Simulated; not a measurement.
# the adsorbate over Tl (100): the energy landscape

This session takes Tl and sets out to lift an adatom of C off its best place.

Program: an electronic-structure code. Level of theory: DFT PBEsol, scalar-relativistic, plane waves, PAW. These are calculated values, not measurements.

4 further runs of the same task are left out: 1 that didn't finish, 3 set aside as unsound or not needed.

## 1. Starting point

The structure is tetragonal, space group P4mm (No. 99). Conventional cell: a = 3.851 Å, b = 3.851 Å, c = 22.776 Å, α = 90.00°, β = 90.00°, γ = 90.00°. Around Tl (site symmetry 4mm) lie 4 Tl at 3.33 Å. Tl (site symmetry 4mm) is surrounded by 13 Tl at 3.33 to 3.85 Å. Around Tl (site symmetry 4mm) lie 8 Tl at 3.26 to 3.33 Å. Tl (site symmetry 4mm) has 9 Tl at 3.26 to 3.85 Å as nearest neighbours.

Coordinates:

```cif
data_structure
_symmetry_space_group_name_H-M 'P 1'
_symmetry_Int_Tables_number 1
_cell_length_a 3.8507
_cell_length_b 3.8507
_cell_length_c 22.7761
_cell_angle_alpha 90.000
_cell_angle_beta 90.000
_cell_angle_gamma 90.000
_cell_volume 337.72
loop_
_atom_site_label
_atom_site_type_symbol
_atom_site_fract_x
_atom_site_fract_y
_atom_site_fract_z
_atom_site_occupancy
Tl1 Tl 0.50000 0.50000 0.37320 1
Tl2 Tl 0.00000 0.00000 0.45773 1
Tl3 Tl 0.50000 0.50000 0.54182 1
Tl4 Tl 0.00000 0.00000 0.62042 1
```

Planes are indexed in the bulk's conventional cell (Im-3m (No. 229)), a = 3.851 Å, b = 3.851 Å, c = 3.851 Å, α = 90.00°, β = 90.00°, γ = 90.00°.

It is a (100) slab, 5.8 Å thick as cut, with 17 Å of vacuum; its outer planes are Tl (top) and Tl (bottom). An earlier relaxation, lower half held, gave -45181.8772 eV, work function 3.64 eV (top face), 3.55 eV (bottom face), dipole along +c -0.007 e·Å per cell.

## 2. C moved by +0.30 Å along the normal

The adatom is now moved up and down over its best place, with everything held.

The cell repeats along c, and a dipole correction in the vacuum removes the field between the copies.

Input file input.yaml:

```yaml
crystal:
  lattice:
    - [3.8507104429, 0.0, 0.0]
    - [0.0, 3.8507104429, 0.0]
    - [0.0, 0.0, 24.7760656643]
  atoms:
    - { symbol: Tl, position: [0.5, 0.5, 0.3430730333] }
    - { symbol: Tl, position: [0.0, 0.0, 0.4207833223] }
    - { symbol: Tl, position: [0.5, 0.5, 0.4980820583] }
    - { symbol: Tl, position: [0.0, 0.0, 0.5703402894] }
    - { symbol: C, position: [0.25, 0.5, 0.5924612956] }
basis:
  ecutwfc: 420
kpoints:
  mp_grid: { grid: [8, 8, 1] }
hamiltonian:
  xc: pbesol
scf:
  occupations: { method: gaussian, width: 0.1 }
output:
  forces: true
  stress: true
  eigenvalues: true
  write_density: true
  write_potential: true
  elf: true
  volumetric_format: npy
efield:
  axis: 3
  dipole_correction: true
  ramp_width: 0.04
```

The run is started by

```sh
$ dft run input.yaml --threads 1 --pin off --max-ram 3072MiB --backend cpu --events-out ev --progress --plain --runs-dir out
```

Standard output (excerpt; [...] marks lines left out):

```text
Warning: RAYON_NUM_THREADS=1 ignored (pool sized by the plan → 1); use --threads N
[...]
Pseudopotentials: kind: paw
Pseudopotential: Tl, paw, valence charge 13, recommended cutoff 420 eV (normal), Tl.paw
Pseudopotential: C, paw, valence charge 4, recommended cutoff 420 eV (normal), C.paw
Functional definition: PBEsol
[...]
Crystal: 5 atoms, lattice volume = 367.379 Å³
Basis set: ecut = 420 eV, 7243 PW (Γ), exchange–correlation on 54×54×360 points (8 copies of the dense FFT grid, shifted against one another)
Bands: 34, of which v1, the nominal top of the filled ones, is band 28 counted from 1 (27 counted from 0)
Symmetry: 2 space group operations
Space group: Pm (ITA 6), of the structure as read, at distance tolerance 7.2e-5 Å
k-points: 25 of 64 (time reversal used)
[...]
WARN: The output density's exchange-correlation potential varies sharply where the density is thin. Do not read a vacuum level from v_tot or v_xc, or from such a field of the output density. On a cell that repeats whose density bears no net charge and no dipole along the vacuum's axis use [...]
Free energy (F): -45423.921459 eV
[...]
E sigma→0 (E₀):  -45423.913007 eV
Entropy (-TS):   -0.016904 eV (-3.381 meV/atom)
Fermi energy:    0.486834 eV
Dipole field:    D = -0.082006 V/Å  (p = -0.166494 e·Å, saw-weighted, corrected)
Work function:   Φ+ = 5.2648 eV   Φ− = 3.2330 eV
Levels:          The Fermi level and band energies are counted from a zero that moves with the ramp; work functions are not
[...]
--- Forces (eV/Å), atoms counted from 1 ---
  atom   1  Tl    -0.02820629     0.00000000     0.25258173
  atom   2  Tl    -0.02295913     0.00000000    -0.11374437
  atom   3  Tl     0.18181010     0.00000000     0.19379526
  atom   4  Tl     0.07672517     0.00000000     0.94863807
  atom   5  C     -0.20737197     0.00000000    -1.28123313
[...]
--- Stress (GPa, compression-positive) ---
       -0.001016       0.000000      -0.085171
        0.000000       0.210942       0.000000
       -0.085171       0.000000      -0.894114
  P = ⅓ Tr σ = -0.2281 GPa (-2.281 kbar)
--- Band table (eV; the first three rows and the last of 25) ---
[...]
```

Run time: 46 s. Hardware: 1 thread of an x86-64 CPU, shared host; peak memory 0.65 GiB.

From the log: work function 5.26 eV (top face), 3.23 eV (bottom face); dipole along +c -0.166 e·Å per cell.

Density in a lattice plane of the grid's cell (edges 3.85 and 24.78 Å, at 0.500 of the third edge), which holds Tl and C.

Values in e/Å³, 12 rows by 6 columns:
```
0.00 0.00 0.00 0.00 0.00 0.00
0.00 0.00 0.00 0.00 0.00 0.00
0.00 0.00 0.00 0.00 0.00 0.00
0.01 0.01 0.01 0.01 0.00 0.00
0.31 1.26 1.40 0.30 0.06 0.07
0.07 0.24 2.68 9.05 2.68 0.24
0.07 0.07 0.07 0.07 0.07 0.07
0.06 0.23 2.29 7.11 2.29 0.23
0.00 0.00 0.01 0.01 0.01 0.00
0.00 0.00 0.00 0.00 0.00 0.00
0.00 0.00 0.00 0.00 0.00 0.00
0.00 0.00 0.00 0.00 0.00 0.00
```
Columns run along the first of these edges and rows up along the second, over one cell in 6 and 12 even steps from the bottom left corner. Atoms in the plane (fractional): Tl at (0.50, 0.34), Tl at (0.50, 0.50), C at (0.25, 0.59).

ELF in the same plane.

Ten even steps from '0' (0.00) to '9' (0.81):
```
000000
000000
000000
000000
000000
000000
267400
767911
245321
133033
113442
111211
133033
144543
001210
000000
000000
000000
000000
000000
```
Columns run along the first of these edges and rows up along the second, over one cell in 6 and 20 even steps from the bottom left corner. Atoms in the plane (fractional): Tl at (0.50, 0.34), Tl at (0.50, 0.50), C at (0.25, 0.59).

Both are smooth fields of the valence electrons: close to the nuclei they are not physical.

Outside the cores ELF peaks at 0.88 beside C, off the lines to its neighbours, 0.8 Å from C.

## 3. C moved by -0.30 Å along the normal

Changes to input.yaml since step 2:

```diff
@@ -10,3 +10,3 @@
     - { symbol: Tl, position: [0.0, 0.0, 0.5703402894] }
-    - { symbol: C, position: [0.25, 0.5, 0.5924612956] }
+    - { symbol: C, position: [0.25, 0.5, 0.5682443756] }
 basis:
```

The run is started by

```sh
$ dft run input.yaml --threads 1 --pin off --max-ram 3072MiB --backend cpu --events-out ev --progress --plain --runs-dir out
```

Standard output:

```text
Warning: RAYON_NUM_THREADS=1 ignored (pool sized by the plan → 1); use --threads N
Engine: dft, x86_64-unknown-linux-gnu
Pseudopotentials: kind: paw
Pseudopotential: Tl, paw, valence charge 13, recommended cutoff 420 eV (normal), Tl.paw
Pseudopotential: C, paw, valence charge 4, recommended cutoff 420 eV (normal), C.paw
Functional definition: PBEsol
  exchange = pbesol_x
  correlation = pbesol_c
Crystal: 5 atoms, lattice volume = 367.379 Å³
Basis set: ecut = 420 eV, 7243 PW (Γ), exchange–correlation on 54×54×360 points (8 copies of the dense FFT grid, shifted against one another)
Bands: 34, of which v1, the nominal top of the filled ones, is band 28 counted from 1 (27 counted from 0)
Symmetry: 2 space group operations
Space group: Pm (ITA 6), of the structure as read, at distance tolerance 7.2e-5 Å
k-points: 25 of 64 (time reversal used)
Non-local potential: Tl, projectors of the file, l = 0: 2, l = 1: 2, l = 2: 2, l = 3: 1
Non-local potential: C, projectors of the file, l = 0: 2, l = 1: 2, l = 2: 1
PAW form: soft (Blöchl's): semilocal exchange-correlation on the pseudo side does not see the compensation charge
PAW frozen core: Tl, regenerated for the run's functional, and the local potential with it (the file was generated under x = pbe(κ = 0.804, μ = 0.2195149727645171), c = pbe(β = 0.06672455060314922))
PAW frozen core: C, regenerated for the run's functional, and the local potential with it (the file was generated under x = pbe(κ = 0.804, μ = 0.2195149727645171), c = pbe(β = 0.06672455060314922))
PAW one-centre angular grid: Tl, 590 points (default); XC on 64 Gauss nodes
PAW one-centre angular grid: C, 110 points (default); XC on 64 Gauss nodes
Initial density: superposition of atomic densities (neutral atoms: chi_scale 0, normalization atom), corrected by the library's trained network
Initial wavefunctions: pseudopotential atomic-orbital guess
Functional: x = pbesol(κ = 0.804, μ = 0.12345679012345678), c = pbesol(β = 0.046)
SCF iter   1: F=—  HF=-45423.841673 eV  |F-HF|=—  |Δ(HF+E_count)|=         —  Δρ=6.35e-3  dr2=1.49e0  ethr=1.77e-3  p=-0.146 e·Å  D=-7.17e-2 V/Å  ΔV_dip=1.78 eV  dr2_dipole=5.02e-1  V_vac-E_F(+/−)=5.07/3.29 eV  ⟨swp⟩=7.8  Hψ=4055  notcnv=0
efield: sawtooth ramp at fractional position 0.9367 (placed from the atoms, in the widest stretch of the axis that holds none; the zero of the levels goes with the place), width 0.0400; the density the first Hamiltonian is built on has a dipole p = -0.146 e·Å; the dipole correction subtracts the counter field D = -7.17e-2 V/Å, which shifts the + side's vacuum level by +1.78 eV against the − side's; the planar-averaged density in the ramp window peaks in size at 2.9e-6 e/Å³
preconditioner: auto → LDOS  [metal: Δε(μ)=0.011 eV  Ē_g=11.861 eV  σ=0.100 eV  W_gap=0.06  n_scr=50 (ndim 8)  ℏωp=14.5 eV  f_vac=0.623  D(μ)=1.60/eV (n_scr^D=6)  β→1.0]
SCF iter   2: F=—  HF=-45423.789396 eV  |F-HF|=—  |Δ(HF+E_count)|=   5.23e-2  Δρ=3.03e-3  dr2=3.11e-1  ethr=1.77e-3  p=-0.042 e·Å  D=-2.05e-2 V/Å  ΔV_dip=0.51 eV  dr2_dipole=1.19e-1  V_vac-E_F(+/−)=3.94/3.43 eV  ⟨swp⟩=2.3  Hψ=1173  notcnv=0  defer=30
SCF iter   3: F=—  HF=-45423.764380 eV  |F-HF|=—  |Δ(HF+E_count)|=   2.50e-2  Δρ=9.54e-4  dr2=6.03e-3  ethr=5.55e-4  p=-0.090 e·Å  D=-4.45e-2 V/Å  ΔV_dip=1.10 eV  dr2_dipole=6.64e-4  V_vac-E_F(+/−)=4.40/3.30 eV  ⟨swp⟩=2.0  Hψ=989  notcnv=0  defer=30
SCF iter   4: F=—  HF=-45423.764366 eV  |F-HF|=—  |Δ(HF+E_count)|=   1.48e-5  Δρ=2.24e-4  dr2=3.22e-4  ethr=1.08e-5  p=-0.085 e·Å  D=-4.17e-2 V/Å  ΔV_dip=1.03 eV  dr2_dipole=1.02e-6  V_vac-E_F(+/−)=4.32/3.28 eV  ⟨swp⟩=2.4  Hψ=1248  notcnv=0  defer=30
SCF iter   5: F=—  HF=-45423.764394 eV  |F-HF|=—  |Δ(HF+E_count)|=   2.87e-5  Δρ=1.02e-4  dr2=6.96e-5  ethr=5.75e-7  p=-0.086 e·Å  D=-4.25e-2 V/Å  ΔV_dip=1.05 eV  dr2_dipole=4.07e-7  V_vac-E_F(+/−)=4.31/3.26 eV  ⟨swp⟩=2.1  Hψ=1506  notcnv=0  defer=30
SCF iter   6: F=—  HF=-45423.764179 eV  |F-HF|=—  |Δ(HF+E_count)|=   2.15e-4  Δρ=4.00e-5  dr2=1.43e-5  ethr=1.24e-7  p=-0.087 e·Å  D=-4.28e-2 V/Å  ΔV_dip=1.06 eV  dr2_dipole=1.67e-6  V_vac-E_F(+/−)=4.31/3.25 eV  ⟨swp⟩=2.0  Hψ=1523  notcnv=0  defer=30
SCF iter   7: F=—  HF=-45423.764180 eV  |F-HF|=—  |Δ(HF+E_count)|=   8.49e-7  Δρ=1.30e-5  dr2=1.48e-6  ethr=2.55e-8  p=-0.087 e·Å  D=-4.29e-2 V/Å  ΔV_dip=1.06 eV  dr2_dipole=9.61e-8  V_vac-E_F(+/−)=4.31/3.25 eV  ⟨swp⟩=2.0  Hψ=1488  notcnv=0  defer=30
SCF iter   8: F=—  HF=-45423.764181 eV  |F-HF|=—  |Δ(HF+E_count)|=   4.92e-7  Δρ=4.91e-6  dr2=1.78e-7  ethr=2.65e-9  p=-0.087 e·Å  D=-4.29e-2 V/Å  ΔV_dip=1.06 eV  dr2_dipole=1.09e-8  V_vac-E_F(+/−)=4.31/3.25 eV  ⟨swp⟩=2.0  Hψ=1500  notcnv=0  defer=30
SCF iter   9: F=-45423.764181 eV  HF=-45423.764181 eV  |F-HF|=9.02e-10  |Δ(HF+E_count)|=   4.18e-8  Δρ=1.68e-6  dr2=2.06e-8  ethr=1.79e-10  p=-0.087 e·Å  D=-4.29e-2 V/Å  ΔV_dip=1.06 eV  dr2_dipole=2.10e-9  V_vac-E_F(+/−)=4.31/3.25 eV  ⟨swp⟩=16.8  Hψ=7193  notcnv=0
SCF 1 converged in 9 iterations: F = -45423.764181 eV  dr2 = 2.06e-8
WARN: The output density's exchange-correlation potential varies sharply where the density is thin. Do not read a vacuum level from v_tot or v_xc, or from such a field of the output density. On a cell that repeats whose density bears no net charge and no dipole along the vacuum's axis use v_es (v_loc + v_h of the components); under efield.dipole_correction with no amplitude use v_es + v_field, which holds any external_charges[].barrier, or the levels of the report's work_function block, which leave it out; under a non-zero efield.amplitude the vacuum is tilted and has no level; on a cell that repeats and bears such a dipole with no correction it is tilted too, and efield.dipole_correction with no amplitude gives each side of its ramp a level where efield: is served; in a cell that repeats whose density bears a net charge (total_charge, or a fill off its count) it is curved and has none; of a slab under crystal.periodic whose density bears no net charge use v_es, which has a level on each side, short of where the two are joined; of another it falls or rises all the way out and has none; of a slab beside external_charges read slab_vacuum_level instead, which it has where they leave it neutral. The grid or the basis barely resolves most such structure, and the values can differ between equally converged runs; as a rule a tighter scf.convergence.dr2_threshold does not remove it. Where the density itself ripples (under the LDA too) a higher basis.ecutwfc lessens it. The files hold the spikes' plane waves up to the density's cutoff. Files: v_tot_of_output_density and the like, and their columns of v_z.tsv (output.write_potential); v_xc_of_output_density and the like, and their columns of v_comp_z.tsv (output.write_potential_components). Measured: with its Gaussian average of σ = 0.25 Å subtracted twice, the exchange-correlation potential is over 0.1 eV at 4 of the grid points where the equally averaged density (valence and model cores) is under 1e-3 e/Å³, and 0.202 eV at the most among them, at an averaged density of 7.6e-8 e/Å³. The input density's (outcome.potential() and, of a run that writes arrays, v_tot and v_xc) is over 0.1 eV, so measured, at 1 points of its own thin density, 0.105 eV at the most. See output.write_potential in the manual, Limitations
SCF converged after 9 iterations
Free energy (F): -45423.764181 eV
Harris-Foulkes:  -45423.764181 eV  (|F-HF|=9.02e-10)
Internal energy: -45423.755669 eV  (E = F + TS)
E sigma→0 (E₀):  -45423.759925 eV
Entropy (-TS):   -0.008512 eV (-1.702 meV/atom)
Fermi energy:    0.834112 eV
Dipole field:    D = -0.042966 V/Å  (p = -0.087232 e·Å, saw-weighted, corrected)
Work function:   Φ+ = 4.3110 eV   Φ− = 3.2465 eV
Levels:          The Fermi level and band energies are counted from a zero that moves with the ramp; work functions are not
--- Per-component energies (eV) ---
  E_band       = -492.712423
  E_kinetic    = 1422.761809
  E_local      = -41789.532983  (includes V_loc(G=0)·N_el)
  E_nonlocal   = 1304.360625
  E_hartree    = 20149.651530
  E_xc         = -960.492702
  E_vxc        = -625.275406  (∫ρ·V_xc dr)
  E_paw        = -40167.455884  (= ΣΔE_a)
  E_vpaw       = -1104.890127  (= ΣTr[D̂ρ^β])
  E_aug_tail   = 0.000141  (compensation charges beyond the density's cutoff)
  E_efield     = 0.001874  (sawtooth field / dipole correction)
  E_vefield    = 0.554138  (∫n·V_field dr)
  E_ewald      = 14616.775762
  E_core_change = 0.174161  (= ΣΔE_core)
  E_smearing   = -0.008512  (= −TS)
  E_closure    = 0.000000  (closes the sum)
  Σ components = -45423.764181   (vs F -45423.764181, Δ=0.00e0)
--- Forces (eV/Å), atoms counted from 1 ---
  atom   1  Tl    -0.02776324     0.00000000     0.26879517
  atom   2  Tl    -0.14884471     0.00000000    -0.06431531
  atom   3  Tl     2.03014297     0.00000000    -3.76406776
  atom   4  Tl    -0.17325361     0.00000000     0.60984895
  atom   5  C     -1.68029242     0.00000000     2.94979861
  max |Σ_I F_I| component: 5.97e-5 eV/Å
--- Stress (GPa, compression-positive) ---
        1.010388       0.000000      -1.238303
        0.000000       0.777652       0.000000
       -1.238303       0.000000       2.315739
  P = ⅓ Tr σ = 1.3679 GPa (13.679 kbar)
--- Band table (eV; the first three rows and the last of 25) ---
  k-point 0: bands = ["-13.1519", "-11.3130", "-11.2378", "-11.0794", "-10.9904", "-10.8974", "-10.8935", "-10.8213", "-10.8076", "-10.8012", "-10.7410", "-10.6501", "-10.5985", "-10.5715", "-10.5426", "-10.5149", "-10.4948", "-10.3805", "-10.3320", "-10.2814", "-9.8998", "-8.1012", "-5.7045", "-3.3665", "-1.6015", "-1.0571", "0.2590", "1.1221", "2.3502", "3.0382", "3.3234", "3.9329", "4.2630", "4.6713"]
  k-point 1: bands = ["-13.0887", "-11.2931", "-11.2368", "-11.0613", "-10.9567", "-10.9306", "-10.8865", "-10.8223", "-10.8029", "-10.7911", "-10.7461", "-10.7040", "-10.6248", "-10.5589", "-10.5289", "-10.4959", "-10.4868", "-10.3703", "-10.3434", "-10.2879", "-9.7989", "-7.9319", "-5.5498", "-3.5550", "-2.4797", "-0.5136", "0.2912", "1.2321", "1.3702", "3.1557", "3.4418", "3.6999", "4.3843", "4.6165"]
  k-point 2: bands = ["-12.9472", "-11.2633", "-11.1679", "-11.0514", "-10.9701", "-10.9166", "-10.8817", "-10.8219", "-10.8113", "-10.7904", "-10.7668", "-10.7370", "-10.6121", "-10.5635", "-10.5045", "-10.4950", "-10.4670", "-10.4430", "-10.3030", "-10.2769", "-9.4939", "-7.4265", "-5.1212", "-4.7018", "-3.0095", "-0.6561", "0.1887", "0.8960", "1.2379", "2.1647", "3.3900", "4.1309", "4.4458", "5.0022"]
  k-point 24: bands = ["-12.8841", "-11.1822", "-11.1596", "-11.0405", "-10.9503", "-10.9480", "-10.9234", "-10.8607", "-10.8284", "-10.7191", "-10.6284", "-10.6268", "-10.5619", "-10.5400", "-10.5316", "-10.5203", "-10.4083", "-10.3503", "-10.3384", "-10.3052", "-7.4463", "-5.5146", "-4.5909", "-3.8471", "-3.8198", "-1.8237", "-1.3787", "-0.5546", "-0.2293", "0.6410", "2.2124", "2.5235", "2.5690", "3.8617"]
```

Run time: 46 s. Hardware: 1 thread of an x86-64 CPU, shared host; peak memory 0.66 GiB.

This gives work function 4.31 eV (top face), 3.25 eV (bottom face); dipole along +c -0.087 e·Å per cell.

Plane-averaged electrostatic potential energy of an electron across the slab, counted from the Fermi level:

z (Å), V (eV) and a bar:
```
     2.75       3.25 ############################
     3.03       3.25 ############################
     3.58       3.25 ############################
     3.85       3.25 ############################
     4.13       3.25 ############################
     4.40       3.25 ############################
     4.96       3.24 ############################
     5.23       3.24 ############################
     5.51       3.23 ############################
     6.06       3.20 ############################
     6.33       3.14 ############################
     6.61       3.04 ############################
     6.88       2.81 ###########################
     7.43       1.32 #########################
     7.71      -1.20 ####################
     7.98      -4.68 ##############
     8.53      -7.47 #########
     8.81      -6.80 ###########
     9.08      -4.73 ##############
     9.36      -2.28 ##################
     9.91      -5.36 #############
    10.19      -7.05 ##########
    10.46      -7.40 #########
    11.01      -4.39 ###############
    11.29      -1.96 ###################
    11.56      -2.64 ##################
    11.84      -5.41 #############
    12.39      -7.75 #########
    12.66      -7.08 ##########
    12.94      -5.19 #############
    13.49      -5.98 ############
    13.76     -10.41 ####
    14.04     -12.82 
    14.32     -11.26 ###
    14.87      -1.76 ###################
    15.14       1.73 #########################
    15.42       3.16 ############################
    15.97       4.06 ##############################
    16.24       4.19 ##############################
    16.52       4.25 ##############################
    16.79       4.28 ##############################
    17.34       4.30 ##############################
    17.62       4.31 ##############################
    17.89       4.31 ##############################
    18.44       4.31 ##############################
    18.72       4.31 ##############################
    18.99       4.31 ##############################
    19.27       4.31 ##############################
    19.82       4.31 ##############################
    20.10       4.31 ##############################
```

Density in a lattice plane of the grid's cell (edges 3.85 and 24.78 Å, at 0.500 of the third edge), which holds Tl and C.

Values in e/Å³, 12 rows by 6 columns:
```
0.00 0.00 0.00 0.00 0.00 0.00
0.00 0.00 0.00 0.00 0.00 0.00
0.00 0.00 0.00 0.00 0.00 0.00
0.00 0.00 0.00 0.00 0.00 0.00
0.28 1.23 1.35 0.27 0.05 0.07
0.07 0.25 2.69 9.08 2.68 0.25
0.07 0.07 0.07 0.08 0.07 0.07
0.07 0.23 2.29 7.11 2.29 0.23
0.00 0.00 0.01 0.01 0.00 0.00
0.00 0.00 0.00 0.00 0.00 0.00
0.00 0.00 0.00 0.00 0.00 0.00
0.00 0.00 0.00 0.00 0.00 0.00
```
Columns run along the first of these edges and rows up along the second, over one cell in 6 and 12 even steps from the bottom left corner. Atoms in the plane (fractional): Tl at (0.50, 0.34), Tl at (0.50, 0.50), C at (0.25, 0.57).

ELF in the same plane.

Values, 12 rows by 6 columns:
```
0.00 0.00 0.00 0.00 0.00 0.00
0.00 0.00 0.00 0.00 0.00 0.00
0.00 0.00 0.00 0.00 0.00 0.00
0.01 0.04 0.06 0.03 0.00 0.00
0.54 0.65 0.77 0.78 0.09 0.09
0.09 0.26 0.25 0.01 0.26 0.28
0.12 0.12 0.12 0.13 0.14 0.13
0.16 0.35 0.31 0.01 0.31 0.35
0.01 0.05 0.12 0.15 0.10 0.03
0.00 0.00 0.00 0.00 0.00 0.00
0.00 0.00 0.00 0.00 0.00 0.00
0.00 0.00 0.00 0.00 0.00 0.00
```
Columns run along the first of these edges and rows up along the second, over one cell in 6 and 12 even steps from the bottom left corner. Atoms in the plane (fractional): Tl at (0.50, 0.34), Tl at (0.50, 0.50), C at (0.25, 0.57).

Both are smooth fields of the valence electrons: close to the nuclei they are not physical.

Outside the cores ELF peaks at 0.89 beside C, off the lines to its neighbours, 0.8 Å from C; 0.75 in the shell around C, 0.7 Å from C; 0.46 beside Tl, off the lines to its neighbours, 1.5 Å from Tl.

[end of part 1 of 4]
